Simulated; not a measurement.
# GeO₂ (triplet): PBE, revPBE, r2SCAN, PBE0, B3LYP over vertical spin and charge gaps and displaced geometries, cc-pVDZ, part 2 of 3

Gaussian basis; cc-pVDZ, all electrons in the functionals.

### 15 r2SCAN, displaced geometry v1

File in.yaml:

```yaml
crystal:
  periodic: [false, false, false]
  atoms:
    - {symbol: O, position_ang: [-0.006628, -0.753211, 1.367870]}
    - {symbol: Ge, position_ang: [-0.007461, 0.322291, 0.004810]}
    - {symbol: O, position_ang: [0.040503, -0.710043, -1.389710]}
basis:
  gaussian: {orbitals: cc-pVDZ}
magnetization: {spin_polarized: true, initial_magnetization: 2}
hamiltonian: {xc: {name: r2SCAN}}
```

Run with:

```
$ dft run in.yaml --threads 1 --pin off --events-out ev --progress --plain --max-ram 2393MiB
```

The program printed, cut to the lines that bear on the results:

```text
Functional definition: r2SCAN
  name "r2SCAN"
  cite "Furness, Kaplan, Ning, Perdew & Sun, J. Phys. Chem. Lett. 11, 8208 (2020) doi:10.1021/acs.jpclett.0c02405"
  cite "Furness, Kaplan, Ning, Perdew & Sun, J. Phys. Chem. Lett. 11, 9248 (2020) doi:10.1021/acs.jpclett.0c03077"
  parent r2scan
[...]
645 factors; their error is unknown
[...]
mean field -60606.37366490 eV, -2227.2431517096 hartree, gradient 1.2e-5 eV, S^2 2.018375; 8 other end points of the search recorded, 0 dependent functions left out
reference -60606.37367275 eV, -2227.2431519980 hartree; 25, 23 occupied and 30, 32 virtual orbitals, 645 factors
Total energy: -60606.37367275 eV, -2227.2431519980 hartree
```

It took 12 s on 1 thread of Arm Neoverse V1, shared host.

From the report: ⟨S²⟩ of the determinant 2.018 (pure triplet: 2.00).

From charge 0, triplet: 0.0 kJ/mol.

### 16 r2SCAN, displaced geometry v2

File in.yaml:

```yaml
crystal:
  periodic: [false, false, false]
  atoms:
    - {symbol: O, position_ang: [0.127949, -0.759952, 1.343337]}
    - {symbol: Ge, position_ang: [-0.036925, 0.340065, 0.003023]}
    - {symbol: O, position_ang: [0.039696, -0.784002, -1.357064]}
basis:
  gaussian: {orbitals: cc-pVDZ}
magnetization: {spin_polarized: true, initial_magnetization: 2}
hamiltonian: {xc: {name: r2SCAN}}
output: {forces: true}
```

Same command.

The program printed:

```text
Functional definition: r2SCAN
  name "r2SCAN"
  cite "Furness, Kaplan, Ning, Perdew & Sun, J. Phys. Chem. Lett. 11, 8208 (2020) doi:10.1021/acs.jpclett.0c02405"
  cite "Furness, Kaplan, Ning, Perdew & Sun, J. Phys. Chem. Lett. 11, 9248 (2020) doi:10.1021/acs.jpclett.0c03077"
  parent r2scan
  parameter k0 = 0.174
  parameter k1 = 0.065
  parameter a1 = 4.9479
  exchange = r2scan_x(k0 = k0, k1 = k1, a1 = a1)
  correlation = r2scan_c
645 factors; their error is unknown
mean field evaluation 1: about -60598.5160 eV, gradient 4.2e1 eV
mean field evaluation 2: about -60529.4432 eV, gradient 1.2e2 eV
mean field evaluation 4: about -60599.6476 eV, gradient 3.8e1 eV
mean field evaluation 8: about -60606.3922 eV, gradient 8.6e-2 eV
mean field evaluation 16: about -60606.3726 eV, gradient 3.6e-4 eV
mean field evaluation 32: about -60605.8035 eV, gradient 3.2e-5 eV
mean field -60606.37259307 eV, -2227.2431123204 hartree, gradient 3.2e-5 eV, S^2 2.019133; 8 other end points of the search recorded, 0 dependent functions left out
the calculation of the forces begins
reference -60606.37260085 eV, -2227.2431126063 hartree; 25, 23 occupied and 30, 32 virtual orbitals, 645 factors
Total energy: -60606.37260085 eV, -2227.2431126063 hartree
Atom 0 at     0.127949    -0.759952     1.343337 Å, force     0.007002    -0.020528     0.141665 eV/Å
Atom 1 at    -0.036925     0.340065     0.003023 Å, force     0.009994    -0.172461    -0.261012 eV/Å
Atom 2 at     0.039696    -0.784002    -1.357064 Å, force    -0.016997     0.192988     0.119347 eV/Å
Dipole moment:    -0.052554     0.478185    -0.014518 e Å
```

It took 13 s on 1 thread of Arm Neoverse V1, shared host.

From the report: ⟨S²⟩ of the determinant 2.019 (pure triplet: 2.00).

From charge 0, triplet: +0.1 kJ/mol.

### 17 PBE0, charge 0, triplet

File in.yaml:

```yaml
crystal:
  periodic: [false, false, false]
  atoms:
    - {symbol: O, position_ang: [0.000000, -0.757817, 1.351907]}
    - {symbol: Ge, position_ang: [0.000000, 0.333827, 0.000000]}
    - {symbol: O, position_ang: [0.000000, -0.757817, -1.351907]}
basis:
  gaussian: {orbitals: cc-pVDZ}
magnetization: {spin_polarized: true, initial_magnetization: 2}
hamiltonian: {xc: {name: PBE0}}
output: {forces: true, orbitals: {seedname: orbitals}}
```

The command is unchanged.

The program printed:

```text
Functional definition: PBE0
  name "PBE0"
  cite "Adamo & Barone, J. Chem. Phys. 110, 6158 (1999) doi:10.1063/1.478522"
  cite "Perdew, Burke & Ernzerhof, Phys. Rev. Lett. 77, 3865 (1996) doi:10.1103/PhysRevLett.77.3865"
  parent pbe
  parameter a = 0.25
  parameter kappa = 0.804
  parameter beta = 0.06672455060314922
  exchange = (1 - a)*pbe_x(kappa = kappa, mu = beta*pi^2/3) + a*exact_x
  correlation = pbe_c(beta = beta)
587 factors; integrals over basis functions are off by at most 3.4e-4 eV
mean field evaluation 1: about -60590.0457 eV, gradient 3.8e1 eV
mean field evaluation 2: about -60558.0056 eV, gradient 9.1e1 eV
mean field evaluation 4: about -60596.7269 eV, gradient 3.5e0 eV
mean field evaluation 8: about -60596.8901 eV, gradient 4.3e-1 eV
mean field evaluation 16: about -60596.9014 eV, gradient 2.6e-3 eV
mean field evaluation 32: about -60596.9014 eV, gradient 2.5e-5 eV
mean field -60596.90142177 eV, -2226.8950531951 hartree, gradient 8.4e-7 eV, S^2 2.017054; 3 other end points of the search recorded, 0 dependent functions left out
the calculation of the forces begins
reference -60596.90143877 eV, -2226.8950538199 hartree; 25, 23 occupied and 30, 32 virtual orbitals, 587 factors
Total energy: -60596.90143877 eV, -2226.8950538199 hartree
Atom 0 at     0.000000    -0.757817     1.351907 Å, force     0.000000    -0.338025     0.413625 eV/Å
Atom 1 at     0.000000     0.333827     0.000000 Å, force    -0.000000     0.676050    -0.000000 eV/Å
Atom 2 at     0.000000    -0.757817    -1.351907 Å, force    -0.000000    -0.338025    -0.413625 eV/Å
Dipole moment:     0.000000     0.443252    -0.000000 e Å
```

Run time: 6 s. Hardware: 1 thread of Arm Neoverse V1, shared host.

From the report: ⟨S²⟩ of the determinant 2.017 (pure triplet: 2.00).

### 18 PBE0, charge 0, singlet

Changes to in.yaml since step 17:

```diff
@@ -8,3 +8,3 @@
   gaussian: {orbitals: cc-pVDZ}
-magnetization: {spin_polarized: true, initial_magnetization: 2}
+magnetization: {spin_polarized: true, initial_magnetization: 0}
 hamiltonian: {xc: {name: PBE0}}
```

The command is unchanged.

The program printed:

```text
Functional definition: PBE0
  name "PBE0"
  cite "Adamo & Barone, J. Chem. Phys. 110, 6158 (1999) doi:10.1063/1.478522"
  cite "Perdew, Burke & Ernzerhof, Phys. Rev. Lett. 77, 3865 (1996) doi:10.1103/PhysRevLett.77.3865"
  parent pbe
  parameter a = 0.25
  parameter kappa = 0.804
  parameter beta = 0.06672455060314922
  exchange = (1 - a)*pbe_x(kappa = kappa, mu = beta*pi^2/3) + a*exact_x
  correlation = pbe_c(beta = beta)
587 factors; integrals over basis functions are off by at most 3.4e-4 eV
mean field evaluation 1: about -60580.1532 eV, gradient 5.7e1 eV
mean field evaluation 2: about -60466.1436 eV, gradient 1.5e2 eV
mean field evaluation 4: about -60595.4332 eV, gradient 9.2e0 eV
mean field evaluation 8: about -60595.9194 eV, gradient 7.8e-1 eV
mean field evaluation 16: about -60595.9221 eV, gradient 2.6e-4 eV
mean field evaluation 32: about -60596.6983 eV, gradient 1.6e0 eV
mean field evaluation 64: about -60596.8181 eV, gradient 3.1e-1 eV
mean field evaluation 96: about -60596.8208 eV, gradient 4.3e-2 eV
mean field evaluation 128: about -60596.3256 eV, gradient 3.1e0 eV
mean field -60596.82100019 eV, -2226.8920977564 hartree, gradient 1.9e-5 eV, S^2 0.963330; 10 other end points of the search recorded, 0 dependent functions left out
the calculation of the forces begins
reference -60596.82101764 eV, -2226.8920983976 hartree; 24, 24 occupied and 31, 31 virtual orbitals, 587 factors
Total energy: -60596.82101764 eV, -2226.8920983976 hartree
Atom 0 at     0.000000    -0.757817     1.351907 Å, force     0.000000     0.089842     0.666455 eV/Å
Atom 1 at     0.000000     0.333827     0.000000 Å, force    -0.000000    -0.179696    -0.000011 eV/Å
Atom 2 at     0.000000    -0.757817    -1.351907 Å, force    -0.000000     0.089854    -0.666444 eV/Å
Dipole moment:     0.000000     0.461431     0.000002 e Å
```

Run time: 14 s. Hardware: 1 thread of Arm Neoverse V1, shared host.

From the report: ⟨S²⟩ of the determinant 0.963 (pure singlet: 0.00). The determinant is far from a pure spin state, so its energy mixes those of several spin states (harmless only where they are near-degenerate, as at dissociation).

From charge 0, triplet: +7.8 kJ/mol.

### 19 PBE0, charge 0, quintet

Changes to in.yaml since step 18:

```diff
@@ -8,4 +8,4 @@
   gaussian: {orbitals: cc-pVDZ}
-magnetization: {spin_polarized: true, initial_magnetization: 0}
+magnetization: {spin_polarized: true, initial_magnetization: 4}
 hamiltonian: {xc: {name: PBE0}}
-output: {forces: true, orbitals: {seedname: orbitals}}
+output: {orbitals: {seedname: orbitals}}
```

Launched as before.

The program printed, cut to the lines that bear on the results:

```text
Functional definition: PBE0
  name "PBE0"
  cite "Adamo & Barone, J. Chem. Phys. 110, 6158 (1999) doi:10.1063/1.478522"
  cite "Perdew, Burke & Ernzerhof, Phys. Rev. Lett. 77, 3865 (1996) doi:10.1103/PhysRevLett.77.3865"
  parent pbe
[...]
587 factors; integrals over basis functions are off by at most 3.4e-4 eV
[...]
mean field -60593.02693913 eV, -2226.7526685842 hartree, gradient 2.6e-6 eV, S^2 6.010858; 6 other end points of the search recorded, 0 dependent functions left out
reference -60593.02696015 eV, -2226.7526693565 hartree; 26, 22 occupied and 29, 33 virtual orbitals, 587 factors
Total energy: -60593.02696015 eV, -2226.7526693565 hartree
```

Run time: 21 s. Hardware: 1 thread of Arm Neoverse V1, shared host.

From the report: ⟨S²⟩ of the determinant 6.011 (pure quintet: 6.00).

From charge 0, triplet: +373.8 kJ/mol.

### 20 PBE0, charge 1, doublet

Changes to in.yaml since step 19:

```diff
@@ -8,4 +8,5 @@
   gaussian: {orbitals: cc-pVDZ}
-magnetization: {spin_polarized: true, initial_magnetization: 4}
+total_charge: 1
+magnetization: {spin_polarized: true, initial_magnetization: 1}
 hamiltonian: {xc: {name: PBE0}}
-output: {orbitals: {seedname: orbitals}}
+output: {forces: true, orbitals: {seedname: orbitals}}
```

Same command.

The program printed:

```text
Functional definition: PBE0
  name "PBE0"
  cite "Adamo & Barone, J. Chem. Phys. 110, 6158 (1999) doi:10.1063/1.478522"
  cite "Perdew, Burke & Ernzerhof, Phys. Rev. Lett. 77, 3865 (1996) doi:10.1103/PhysRevLett.77.3865"
  parent pbe
  parameter a = 0.25
  parameter kappa = 0.804
  parameter beta = 0.06672455060314922
  exchange = (1 - a)*pbe_x(kappa = kappa, mu = beta*pi^2/3) + a*exact_x
  correlation = pbe_c(beta = beta)
585 factors; integrals over basis functions are off by at most 3.4e-4 eV
mean field evaluation 1: about -60562.8503 eV, gradient 6.8e1 eV
mean field evaluation 2: about -60427.9920 eV, gradient 1.6e2 eV
mean field evaluation 4: about -60584.4710 eV, gradient 1.6e1 eV
mean field evaluation 8: about -60586.0103 eV, gradient 5.4e-1 eV
mean field evaluation 16: about -60586.0571 eV, gradient 1.7e-3 eV
mean field evaluation 32: about -60586.0571 eV, gradient 2.6e-5 eV
mean field evaluation 64: about -60586.0571 eV, gradient 8.4e-5 eV
mean field evaluation 96: about -60585.8976 eV, gradient 2.5e-4 eV
mean field evaluation 128: about -60585.7071 eV, gradient 2.5e0 eV
mean field -60586.05710852 eV, -2226.4965320336 hartree, gradient 5.8e-7 eV, S^2 1.395622; 7 other end points of the search recorded, 0 dependent functions left out
the calculation of the forces begins
reference -60586.05712670 eV, -2226.4965327019 hartree; 24, 23 occupied and 31, 32 virtual orbitals, 585 factors
Total energy: -60586.05712670 eV, -2226.4965327019 hartree
Atom 0 at     0.000000    -0.757817     1.351907 Å, force     0.000000     0.352878     0.602792 eV/Å
Atom 1 at     0.000000     0.333827     0.000000 Å, force    -0.000000    -0.705756     0.000000 eV/Å
Atom 2 at     0.000000    -0.757817    -1.351907 Å, force    -0.000000     0.352878    -0.602792 eV/Å
Dipole moment:     0.000000     0.609019    -0.000000 e Å
```

Wall time 16 s (1 thread of Arm Neoverse V1, shared host).

From the report: ⟨S²⟩ of the determinant 1.396 (pure doublet: 0.75). The determinant is far from a pure spin state, so its energy mixes those of several spin states (harmless only where they are near-degenerate, as at dissociation).

From charge 0, triplet: +1046.3 kJ/mol.

### 21 PBE0, charge 1, quartet

Changes to in.yaml since step 20:

```diff
@@ -9,3 +9,3 @@
 total_charge: 1
-magnetization: {spin_polarized: true, initial_magnetization: 1}
+magnetization: {spin_polarized: true, initial_magnetization: 3}
 hamiltonian: {xc: {name: PBE0}}
```

Same command.

The program printed:

```text
Functional definition: PBE0
  name "PBE0"
  cite "Adamo & Barone, J. Chem. Phys. 110, 6158 (1999) doi:10.1063/1.478522"
  cite "Perdew, Burke & Ernzerhof, Phys. Rev. Lett. 77, 3865 (1996) doi:10.1103/PhysRevLett.77.3865"
  parent pbe
  parameter a = 0.25
  parameter kappa = 0.804
  parameter beta = 0.06672455060314922
  exchange = (1 - a)*pbe_x(kappa = kappa, mu = beta*pi^2/3) + a*exact_x
  correlation = pbe_c(beta = beta)
585 factors; integrals over basis functions are off by at most 3.4e-4 eV
mean field evaluation 1: about -60574.4777 eV, gradient 4.9e1 eV
mean field evaluation 2: about -60531.9131 eV, gradient 1.0e2 eV
mean field evaluation 4: about -60584.1187 eV, gradient 1.7e1 eV
mean field evaluation 8: about -60585.5152 eV, gradient 4.5e-1 eV
mean field evaluation 16: about -60585.8522 eV, gradient 4.1e-1 eV
mean field evaluation 32: about -60585.8781 eV, gradient 1.0e-3 eV
mean field evaluation 64: about -60585.8617 eV, gradient 1.1e-1 eV
mean field -60585.87809573 eV, -2226.4899534351 hartree, gradient 5.8e-6 eV, S^2 3.775755; 6 other end points of the search recorded, 0 dependent functions left out
the calculation of the forces begins
reference -60585.87811335 eV, -2226.4899540824 hartree; 25, 22 occupied and 30, 33 virtual orbitals, 585 factors
Total energy: -60585.87811335 eV, -2226.4899540824 hartree
Atom 0 at     0.000000    -0.757817     1.351907 Å, force     0.000000    -1.187910     1.468466 eV/Å
Atom 1 at     0.000000     0.333827     0.000000 Å, force    -0.000000     2.375819     0.000000 eV/Å
Atom 2 at     0.000000    -0.757817    -1.351907 Å, force    -0.000000    -1.187910    -1.468466 eV/Å
Dipole moment:    -0.000000     0.454737    -0.000000 e Å
```

Wall time 13 s (1 thread of Arm Neoverse V1, shared host).

From the report: ⟨S²⟩ of the determinant 3.776 (pure quartet: 3.75).

From charge 0, triplet: +1063.6 kJ/mol.

### 22 PBE0, displaced geometry v1

File in.yaml:

```yaml
crystal:
  periodic: [false, false, false]
  atoms:
    - {symbol: O, position_ang: [-0.006628, -0.753211, 1.367870]}
    - {symbol: Ge, position_ang: [-0.007461, 0.322291, 0.004810]}
    - {symbol: O, position_ang: [0.040503, -0.710043, -1.389710]}
basis:
  gaussian: {orbitals: cc-pVDZ}
magnetization: {spin_polarized: true, initial_magnetization: 2}
hamiltonian: {xc: {name: PBE0}}
output: {orbitals: {seedname: orbitals}}
```

Same command.

The program printed, cut to the lines that bear on the results:

```text
Functional definition: PBE0
  name "PBE0"
  cite "Adamo & Barone, J. Chem. Phys. 110, 6158 (1999) doi:10.1063/1.478522"
  cite "Perdew, Burke & Ernzerhof, Phys. Rev. Lett. 77, 3865 (1996) doi:10.1103/PhysRevLett.77.3865"
  parent pbe
[...]
587 factors; integrals over basis functions are off by at most 4.2e-4 eV
[...]
mean field -60596.89538262 eV, -2226.8948312604 hartree, gradient 2.4e-5 eV, S^2 2.017310; 5 other end points of the search recorded, 0 dependent functions left out
reference -60596.89539974 eV, -2226.8948318894 hartree; 25, 23 occupied and 30, 32 virtual orbitals, 587 factors
Total energy: -60596.89539974 eV, -2226.8948318894 hartree
```

It took 4.3 s on 1 thread of Arm Neoverse V1, shared host.

From the report: ⟨S²⟩ of the determinant 2.017 (pure triplet: 2.00).

From charge 0, triplet: +0.6 kJ/mol.

### 23 PBE0, displaced geometry v2

File in.yaml:

```yaml
crystal:
  periodic: [false, false, false]
  atoms:
    - {symbol: O, position_ang: [0.127949, -0.759952, 1.343337]}
    - {symbol: Ge, position_ang: [-0.036925, 0.340065, 0.003023]}
    - {symbol: O, position_ang: [0.039696, -0.784002, -1.357064]}
basis:
  gaussian: {orbitals: cc-pVDZ}
magnetization: {spin_polarized: true, initial_magnetization: 2}
hamiltonian: {xc: {name: PBE0}}
output: {forces: true, orbitals: {seedname: orbitals}}
```

Same command.

The program printed:

```text
Functional definition: PBE0
  name "PBE0"
  cite "Adamo & Barone, J. Chem. Phys. 110, 6158 (1999) doi:10.1063/1.478522"
  cite "Perdew, Burke & Ernzerhof, Phys. Rev. Lett. 77, 3865 (1996) doi:10.1103/PhysRevLett.77.3865"
  parent pbe
  parameter a = 0.25
  parameter kappa = 0.804
  parameter beta = 0.06672455060314922
  exchange = (1 - a)*pbe_x(kappa = kappa, mu = beta*pi^2/3) + a*exact_x
  correlation = pbe_c(beta = beta)
587 factors; integrals over basis functions are off by at most 4.4e-4 eV
mean field evaluation 1: about -60589.8769 eV, gradient 3.8e1 eV
mean field evaluation 2: about -60553.6044 eV, gradient 9.5e1 eV
mean field evaluation 4: about -60593.9989 eV, gradient 2.5e1 eV
mean field evaluation 8: about -60596.8916 eV, gradient 6.1e-1 eV
mean field evaluation 16: about -60596.9109 eV, gradient 6.9e-3 eV
mean field evaluation 32: about -60596.9109 eV, gradient 6.3e-6 eV
mean field -60596.91089273 eV, -2226.8954012465 hartree, gradient 4.7e-6 eV, S^2 2.017259; 4 other end points of the search recorded, 0 dependent functions left out
the calculation of the forces begins
reference -60596.91090972 eV, -2226.8954018709 hartree; 25, 23 occupied and 30, 32 virtual orbitals, 587 factors
Total energy: -60596.91090972 eV, -2226.8954018709 hartree
Atom 0 at     0.127949    -0.759952     1.343337 Å, force     0.032910    -0.214407     0.284248 eV/Å
Atom 1 at    -0.036925     0.340065     0.003023 Å, force    -0.032667     0.221946    -0.252614 eV/Å
Atom 2 at     0.039696    -0.784002    -1.357064 Å, force    -0.000244    -0.007539    -0.031634 eV/Å
Dipole moment:    -0.049188     0.446974    -0.015494 e Å
```

Wall time 4.6 s (1 thread of Arm Neoverse V1, shared host).

From the report: ⟨S²⟩ of the determinant 2.017 (pure triplet: 2.00).

From charge 0, triplet: -0.9 kJ/mol.

### 24 B3LYP, charge 0, triplet

File in.yaml:

```yaml
crystal:
  periodic: [false, false, false]
  atoms:
    - {symbol: O, position_ang: [0.000000, -0.757817, 1.351907]}
    - {symbol: Ge, position_ang: [0.000000, 0.333827, 0.000000]}
    - {symbol: O, position_ang: [0.000000, -0.757817, -1.351907]}
basis:
  gaussian: {orbitals: cc-pVDZ}
magnetization: {spin_polarized: true, initial_magnetization: 2}
hamiltonian: {xc: {name: B3LYP}}
```

The command is unchanged.

The program printed, cut to the lines that bear on the results:

```text
Functional definition: B3LYP
  name "B3LYP"
  cite "Stephens, Devlin, Chabalowski & Frisch, J. Phys. Chem. 98, 11623 (1994) doi:10.1021/j100096a001"
  cite "Becke, Phys. Rev. A 38, 3098 (1988) doi:10.1103/PhysRevA.38.3098"
  cite "Lee, Yang & Parr, Phys. Rev. B 37, 785 (1988) doi:10.1103/PhysRevB.37.785"
  cite "Vosko, Wilk & Nusair, Can. J. Phys. 58, 1200 (1980) doi:10.1139/p80-159"
[...]
587 factors; integrals over basis functions are off by at most 3.4e-4 eV
[...]
mean field -60609.63802083 eV, -2227.3631145772 hartree, gradient 2.4e-5 eV, S^2 2.015811; 3 other end points of the search recorded, 0 dependent functions left out
reference -60609.63818020 eV, -2227.3631204341 hartree; 25, 23 occupied and 30, 32 virtual orbitals, 587 factors
Total energy: -60609.63818020 eV, -2227.3631204341 hartree
```

It took 3.7 s on 1 thread of Arm Neoverse V1, shared host.

From the report: ⟨S²⟩ of the determinant 2.016 (pure triplet: 2.00).

### 25 B3LYP, charge 0, singlet

Changes to in.yaml since step 24:

```diff
@@ -8,3 +8,3 @@
   gaussian: {orbitals: cc-pVDZ}
-magnetization: {spin_polarized: true, initial_magnetization: 2}
+magnetization: {spin_polarized: true, initial_magnetization: 0}
 hamiltonian: {xc: {name: B3LYP}}
```

The command is unchanged.

The program printed, cut to the lines that bear on the results:

```text
Functional definition: B3LYP
  name "B3LYP"
  cite "Stephens, Devlin, Chabalowski & Frisch, J. Phys. Chem. 98, 11623 (1994) doi:10.1021/j100096a001"
  cite "Becke, Phys. Rev. A 38, 3098 (1988) doi:10.1103/PhysRevA.38.3098"
  cite "Lee, Yang & Parr, Phys. Rev. B 37, 785 (1988) doi:10.1103/PhysRevB.37.785"
  cite "Vosko, Wilk & Nusair, Can. J. Phys. 58, 1200 (1980) doi:10.1139/p80-159"
[...]
587 factors; integrals over basis functions are off by at most 3.4e-4 eV
[...]
mean field -60609.55360829 eV, -2227.3600124737 hartree, gradient 2.6e-5 eV, S^2 0.942925; 9 other end points of the search recorded, 0 dependent functions left out
reference -60609.55376921 eV, -2227.3600183875 hartree; 24, 24 occupied and 31, 31 virtual orbitals, 587 factors
Total energy: -60609.55376921 eV, -2227.3600183875 hartree
```

Run time: 12 s. Hardware: 1 thread of Arm Neoverse V1, shared host.

From the report: ⟨S²⟩ of the determinant 0.943 (pure singlet: 0.00). The determinant is far from a pure spin state, so its energy mixes those of several spin states (harmless only where they are near-degenerate, as at dissociation).

From charge 0, triplet: +8.1 kJ/mol.

### 26 B3LYP, charge 0, quintet

Changes to in.yaml since step 25:

```diff
@@ -8,3 +8,3 @@
   gaussian: {orbitals: cc-pVDZ}
-magnetization: {spin_polarized: true, initial_magnetization: 0}
+magnetization: {spin_polarized: true, initial_magnetization: 4}
 hamiltonian: {xc: {name: B3LYP}}
```

Same command.

The program printed, cut to the lines that bear on the results:

```text
Functional definition: B3LYP
  name "B3LYP"
  cite "Stephens, Devlin, Chabalowski & Frisch, J. Phys. Chem. 98, 11623 (1994) doi:10.1021/j100096a001"
  cite "Becke, Phys. Rev. A 38, 3098 (1988) doi:10.1103/PhysRevA.38.3098"
  cite "Lee, Yang & Parr, Phys. Rev. B 37, 785 (1988) doi:10.1103/PhysRevB.37.785"
  cite "Vosko, Wilk & Nusair, Can. J. Phys. 58, 1200 (1980) doi:10.1139/p80-159"
[...]
587 factors; integrals over basis functions are off by at most 3.4e-4 eV
[...]
mean field -60605.52695812 eV, -2227.2120358094 hartree, gradient 7.7e-6 eV, S^2 6.011546; 6 other end points of the search recorded, 0 dependent functions left out
reference -60605.52712949 eV, -2227.2120421072 hartree; 26, 22 occupied and 29, 33 virtual orbitals, 587 factors
Total energy: -60605.52712949 eV, -2227.2120421072 hartree
```

Run time: 19 s. Hardware: 1 thread of Arm Neoverse V1, shared host.

From the report: ⟨S²⟩ of the determinant 6.012 (pure quintet: 6.00).

From charge 0, triplet: +396.7 kJ/mol.

[end of part 2 of 3]
